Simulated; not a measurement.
# C2H8GeN2: a spread of methods and bases

How do the results and run time of C2H8GeN2 respond when the settings are drawn wide?

Computed with an electronic-structure code, Gaussian basis. Level: the settings change from run to run.

### 1 The geometry

The structure was relaxed beforehand with PBE0-D4 in a triple-zeta def2 set.

SMILES `C[N](C)[Ge][NH2]`, 13 atoms, charge 0, spin multiplicity 1.

Atoms are counted from 1 here; the program's logs count them from 0.

Bond lengths: C1–N2 1.436 Å, C1–H6 1.090 Å, C1–H7 1.100 Å, C1–H8 1.099 Å, N2–C3 1.441 Å, N2–Ge4 1.839 Å, C3–H9 1.099 Å, C3–H10 1.099 Å, C3–H11 1.094 Å, Ge4–N5 1.830 Å, N5–H12 1.007 Å, N5–H13 1.007 Å. Angles: N2–C1–H6 111.5°, N2–C1–H7 112.1°, N2–C1–H8 110.8°, H6–C1–H7 108.1°, H6–C1–H8 107.0°, H7–C1–H8 107.2°, C1–N2–C3 112.9°, C1–N2–Ge4 129.2°, C3–N2–Ge4 117.9°, N2–C3–H9 111.9°, N2–C3–H10 111.5°, N2–C3–H11 110.3°, H9–C3–H10 107.3°, H9–C3–H11 107.7°, H10–C3–H11 107.9°, N2–Ge4–N5 100.0°, Ge4–N5–H12 128.7°, Ge4–N5–H13 119.1° and more.

### 2 B2PLYP/def2-SVP

Options: atoms shaken by 0.03 Å.

File in.yaml:

```yaml
crystal:
  periodic: [false, false, false]
  atoms:
    - {symbol: C, position_ang: [-0.156364, 1.062282, 0.519175]}
    - {symbol: N, position_ang: [0.404614, -0.160327, 0.066878]}
    - {symbol: C, position_ang: [1.689936, -0.561125, 0.581640]}
    - {symbol: Ge, position_ang: [-0.402556, -1.410929, -1.106693]}
    - {symbol: N, position_ang: [-1.959759, -0.570185, -1.413402]}
    - {symbol: H, position_ang: [-0.979600, 1.385667, -0.039389]}
    - {symbol: H, position_ang: [-0.344492, 1.023149, 1.634976]}
    - {symbol: H, position_ang: [0.672368, 1.893950, 0.366665]}
    - {symbol: H, position_ang: [1.600898, -0.606451, 1.689868]}
    - {symbol: H, position_ang: [2.461147, 0.193899, 0.357872]}
    - {symbol: H, position_ang: [2.052084, -1.495335, 0.180156]}
    - {symbol: H, position_ang: [-2.385409, 0.256826, -0.981701]}
    - {symbol: H, position_ang: [-2.621178, -0.954109, -1.995322]}
basis:
  gaussian: {orbitals: def2-SVP}
hamiltonian: {xc: {name: B2PLYP}}
output: {forces: true}
```

Run with:

```bash
dft run in.yaml --threads 4 --pin off --events-out ev --progress --plain --max-ram 11315MiB
```

The log of the run:

```text
Functional definition: B2PLYP
  name "B2PLYP"
  cite "Grimme, J. Chem. Phys. 124, 034108 (2006) doi:10.1063/1.2148954"
  cite "Becke, Phys. Rev. A 38, 3098 (1988) doi:10.1103/PhysRevA.38.3098"
  cite "Lee, Yang & Parr, Phys. Rev. B 37, 785 (1988) doi:10.1103/PhysRevB.37.785"
  parameter a = 0.53
  parameter c = 0.27
  exchange = (1 - a)*b88_x + a*exact_x
  correlation = (1 - c)*lyp_c + c*(mp2_os + mp2_ss)
1309 factors; integrals over basis functions are off by at most 1.2e-3 eV
mean field evaluation 1: about -61659.9868 eV, gradient 5.9e1 eV
mean field evaluation 2: about -61660.4083 eV, gradient 5.9e1 eV
mean field evaluation 4: about -61668.0653 eV, gradient 8.0e0 eV
mean field evaluation 8: about -61668.2091 eV, gradient 1.0e0 eV
mean field evaluation 16: about -61668.2117 eV, gradient 3.0e-4 eV
mean field -61668.21171623 eV, -2266.2649803563 hartree, gradient 6.8e-6 eV, S^2 0.000000; 0 other end points of the search recorded, 0 dependent functions left out
13 core orbitals not correlated: weight in the atoms' cores, before any rotation towards them, 1.000 or more for the frozen orbitals, at most 0.000 for the correlated occupied ones
reference -61668.21187413 eV, -2266.2649861588 hartree; 20, 20 occupied and 95, 95 virtual orbitals, 1309 factors
second order -28.30247834 eV of doubles, -0.00000000 eV of singles
the calculation of the forces begins
Total energy: -61675.85354328 eV, -2266.5458123204 hartree
Atom 0 at    -0.156364     1.062282     0.519175 Å, force     3.935536     1.134952     1.842331 eV/Å
Atom 1 at     0.404614    -0.160327     0.066878 Å, force    -0.792737    -1.973643    -1.812001 eV/Å
Atom 2 at     1.689936    -0.561125     0.581640 Å, force    -0.412906     1.497308     1.136895 eV/Å
Atom 3 at    -0.402556    -1.410929    -1.106693 Å, force     0.998600     0.176872     0.550838 eV/Å
Atom 4 at    -1.959759    -0.570185    -1.413402 Å, force     0.549135     2.044480     1.704442 eV/Å
Atom 5 at    -0.979600     1.385667    -0.039389 Å, force    -1.726461     0.374309    -0.865783 eV/Å
Atom 6 at    -0.344492     1.023149     1.634976 Å, force    -0.236111     0.274704    -0.767750 eV/Å
Atom 7 at     0.672368     1.893950     0.366665 Å, force    -1.450958    -1.019822     0.414280 eV/Å
Atom 8 at     1.600898    -0.606451     1.689868 Å, force     0.462533    -0.296214    -0.111881 eV/Å
Atom 9 at     2.461147     0.193899     0.357872 Å, force     0.152647     0.177679    -0.001454 eV/Å
Atom 10 at     2.052084    -1.495335     0.180156 Å, force    -0.110352    -0.699193    -0.209808 eV/Å
Atom 11 at    -2.385409     0.256826    -0.981701 Å, force     0.477494    -0.243373     0.027543 eV/Å
Atom 12 at    -2.621178    -0.954109    -1.995322 Å, force    -1.846419    -1.448060    -1.907652 eV/Å
Dipole moment:    -0.224734     0.222263     0.073367 e Å
```

Run time: 7.5 s. Hardware: 4 threads of Arm Neoverse V2, shared host.

Largest force 4.491 eV/Å, dipole 1.56 D.

### 3 RPA/def2-SVPD

This run has high accuracy.

File in.yaml:

```yaml
crystal:
  periodic: [false, false, false]
  atoms:
    - {symbol: C, position_ang: [-0.095842, 1.061017, 0.532718]}
    - {symbol: N, position_ang: [0.401019, -0.194115, 0.042073]}
    - {symbol: C, position_ang: [1.678951, -0.550401, 0.604241]}
    - {symbol: Ge, position_ang: [-0.383028, -1.375992, -1.127827]}
    - {symbol: N, position_ang: [-1.992348, -0.544626, -1.387790]}
    - {symbol: H, position_ang: [-0.970421, 1.390869, -0.028484]}
    - {symbol: H, position_ang: [-0.371810, 1.010361, 1.595917]}
    - {symbol: H, position_ang: [0.665423, 1.846961, 0.432648]}
    - {symbol: H, position_ang: [1.629858, -0.656618, 1.697346]}
    - {symbol: H, position_ang: [2.442745, 0.208288, 0.382894]}
    - {symbol: H, position_ang: [2.022094, -1.503692, 0.192709]}
    - {symbol: H, position_ang: [-2.366564, 0.263502, -0.917294]}
    - {symbol: H, position_ang: [-2.660078, -0.955555, -2.019160]}
basis:
  gaussian: {orbitals: def2-SVPD}
hamiltonian: {xc: {name: HSE06}}
correlation: {method: rpa}
accuracy: high
```

The command is unchanged.

The log of the run:

```text
Functional definition: HSE06
  name "HSE06"
  cite "Heyd, Scuseria & Ernzerhof, J. Chem. Phys. 118, 8207 (2003) doi:10.1063/1.1564060"
  cite "Krukau, Vydrov, Izmaylov & Scuseria, J. Chem. Phys. 125, 224106 (2006) doi:10.1063/1.2404663"
  cite "Heyd & Scuseria, J. Chem. Phys. 120, 7274 (2004) doi:10.1063/1.1668634"
  cite "Ernzerhof & Perdew, J. Chem. Phys. 109, 3313 (1998) doi:10.1063/1.476928"
  cite "Perdew, Burke & Ernzerhof, Phys. Rev. Lett. 77, 3865 (1996) doi:10.1103/PhysRevLett.77.3865"
  parent pbe
  parameter a = 0.25
  parameter omega = 0.11/bohr
  # The whole range is PBE's own exchange, as in plane waves. The composition of these papers is wPBEh.
  exchange = pbe_x - a*pbe_x_sr(omega) + a*exact_x_sr(omega)
  correlation = pbe_c
3729 factors; integrals over basis functions are off by at most 4.3e-9 eV
165 factors; integrals over basis functions are off by at most 1.2e-9 eV
mean field evaluation 1: about -61666.5112 eV, gradient 7.5e1 eV
mean field evaluation 2: about -61666.7187 eV, gradient 7.5e1 eV
mean field evaluation 4: about -61678.0284 eV, gradient 2.3e1 eV
mean field evaluation 8: about -61679.2172 eV, gradient 8.6e-1 eV
mean field evaluation 16: about -61679.2317 eV, gradient 1.1e-4 eV
mean field -61679.23167696 eV, -2266.6699564436 hartree, gradient 2.1e-8 eV, S^2 0.000000; 0 other end points of the search recorded, 0 dependent functions left out
13 core orbitals not correlated: weight in the atoms' cores, before any rotation towards them, 1.000 or more for the frozen orbitals, at most 0.000 for the correlated occupied ones
reference -61613.27768708 eV, -2264.2461920207 hartree; 20, 20 occupied and 149, 149 virtual orbitals, 3729 factors
Total energy: -61648.67817031 eV, -2265.5471357839 hartree
```

Wall time 30 s (4 threads of Arm Neoverse V2, shared host); peak memory 1.3 GiB.

### 4 HSE06/def2-TZVPP

Set apart from the defaults: atoms shaken by 0.08 Å, a grid of angular degree 23, a point charge of 2.00 e beside it.

File in.yaml:

```yaml
crystal:
  periodic: [false, false, false]
  atoms:
    - {symbol: C, position_ang: [-0.128304, 1.199702, 0.514210]}
    - {symbol: N, position_ang: [0.325555, -0.213219, 0.150415]}
    - {symbol: C, position_ang: [1.667296, -0.523667, 0.659681]}
    - {symbol: Ge, position_ang: [-0.358711, -1.285604, -1.089644]}
    - {symbol: N, position_ang: [-1.902953, -0.543634, -1.360619]}
    - {symbol: H, position_ang: [-0.905944, 1.437103, 0.013364]}
    - {symbol: H, position_ang: [-0.403130, 0.996588, 1.680033]}
    - {symbol: H, position_ang: [0.673104, 1.829953, 0.428765]}
    - {symbol: H, position_ang: [1.607907, -0.612072, 1.691113]}
    - {symbol: H, position_ang: [2.516757, 0.124176, 0.350338]}
    - {symbol: H, position_ang: [1.956557, -1.561335, 0.341043]}
    - {symbol: H, position_ang: [-2.392778, 0.200795, -0.894645]}
    - {symbol: H, position_ang: [-2.628801, -0.933742, -1.944060]}
basis:
  gaussian: {orbitals: def2-TZVPP, final_grid: {core_spheres: 8, valence_spheres: 7, degree: 23}, point_charges: [{charge: 2.00, position_ang: [6.945, 0.428, -0.547]}]}
hamiltonian: {xc: {name: HSE06}}
```

The command is unchanged.

The log of the run:

```text
Functional definition: HSE06
  name "HSE06"
  cite "Heyd, Scuseria & Ernzerhof, J. Chem. Phys. 118, 8207 (2003) doi:10.1063/1.1564060"
  cite "Krukau, Vydrov, Izmaylov & Scuseria, J. Chem. Phys. 125, 224106 (2006) doi:10.1063/1.2404663"
  cite "Heyd & Scuseria, J. Chem. Phys. 120, 7274 (2004) doi:10.1063/1.1668634"
  cite "Ernzerhof & Perdew, J. Chem. Phys. 109, 3313 (1998) doi:10.1063/1.476928"
  cite "Perdew, Burke & Ernzerhof, Phys. Rev. Lett. 77, 3865 (1996) doi:10.1103/PhysRevLett.77.3865"
  parent pbe
  parameter a = 0.25
  parameter omega = 0.11/bohr
  # The whole range is PBE's own exchange, as in plane waves. The composition of these papers is wPBEh.
  exchange = pbe_x - a*pbe_x_sr(omega) + a*exact_x_sr(omega)
  correlation = pbe_c
1543 factors; their error is unknown
120 factors; integrals over basis functions are off by at most 3.4e-7 eV
mean field evaluation 1: about -61674.2904 eV, gradient 8.8e1 eV
mean field evaluation 2: about -61634.3033 eV, gradient 1.5e2 eV
mean field evaluation 4: about -61689.9952 eV, gradient 1.3e1 eV
mean field evaluation 8: about -61690.3322 eV, gradient 2.3e-1 eV
mean field evaluation 16: about -61690.6003 eV, gradient 1.9e-4 eV
mean field -61690.60030043 eV, -2267.0877456502 hartree, gradient 3.7e-5 eV, S^2 0.000000; 0 other end points of the search recorded, 0 dependent functions left out
reference -61690.60033701 eV, -2267.0877469943 hartree; 33, 33 occupied and 251, 251 virtual orbitals, 1543 factors
Total energy: -61690.60033701 eV, -2267.0877469943 hartree
```

Wall time 3.5 s (4 threads of Arm Neoverse V2, shared host); peak memory 0.68 GiB.

### 5 B2GP-PLYP/def2-SVP

This run has atoms shaken by 0.15 Å.

File in.yaml:

```yaml
crystal:
  periodic: [false, false, false]
  atoms:
    - {symbol: C, position_ang: [-0.059820, 1.187437, 0.522396]}
    - {symbol: N, position_ang: [0.553239, -0.012552, 0.198886]}
    - {symbol: C, position_ang: [1.622079, -0.439968, 0.700187]}
    - {symbol: Ge, position_ang: [-0.241515, -1.308439, -0.908260]}
    - {symbol: N, position_ang: [-2.098393, -0.620453, -1.689157]}
    - {symbol: H, position_ang: [-1.108747, 1.218579, -0.027184]}
    - {symbol: H, position_ang: [-0.357423, 0.962682, 1.535851]}
    - {symbol: H, position_ang: [0.576577, 1.679315, 0.193430]}
    - {symbol: H, position_ang: [1.865717, -0.708642, 1.960546]}
    - {symbol: H, position_ang: [2.633222, 0.257983, 0.537765]}
    - {symbol: H, position_ang: [1.952615, -1.450272, 0.273375]}
    - {symbol: H, position_ang: [-2.472267, 0.244168, -1.108921]}
    - {symbol: H, position_ang: [-2.694272, -0.827968, -2.121901]}
basis:
  gaussian: {orbitals: def2-SVP}
hamiltonian: {xc: {name: B2GP-PLYP}}
```

Launched as before.

The log of the run:

```text
Functional definition: B2GP-PLYP
  name "B2GP-PLYP"
  cite "Karton, Tarnopolsky, Lamère, Schatz & Martin, J. Phys. Chem. A 112, 12868 (2008) doi:10.1021/jp801805p"
  cite "Becke, Phys. Rev. A 38, 3098 (1988) doi:10.1103/PhysRevA.38.3098"
  cite "Lee, Yang & Parr, Phys. Rev. B 37, 785 (1988) doi:10.1103/PhysRevB.37.785"
  parameter a = 0.65
  parameter c = 0.36
  exchange = (1 - a)*b88_x + a*exact_x
  correlation = (1 - c)*lyp_c + c*(mp2_os + mp2_ss)
1306 factors; integrals over basis functions are off by at most 1.3e-3 eV
mean field evaluation 1: about -61643.9656 eV, gradient 6.3e1 eV
mean field evaluation 2: about -61644.0531 eV, gradient 6.3e1 eV
mean field evaluation 4: about -61653.1852 eV, gradient 8.1e0 eV
mean field evaluation 8: about -61653.3800 eV, gradient 3.2e-1 eV
mean field evaluation 16: about -61653.3807 eV, gradient 2.6e-4 eV
mean field -61653.38070863 eV, -2265.7199508798 hartree, gradient 3.2e-6 eV, S^2 0.000000; 0 other end points of the search recorded, 0 dependent functions left out
13 core orbitals not correlated: weight in the atoms' cores, before any rotation towards them, 1.000 or more for the frozen orbitals, at most 0.000 for the correlated occupied ones
reference -61653.38082647 eV, -2265.7199552102 hartree; 20, 20 occupied and 95, 95 virtual orbitals, 1306 factors
second order -27.12966072 eV of doubles, -0.00000000 eV of singles
Total energy: -61663.14750433 eV, -2266.0788740015 hartree
```

It took 3.1 s on 4 threads of Arm Neoverse V2, shared host.

(Continued in part 2 of 2.)
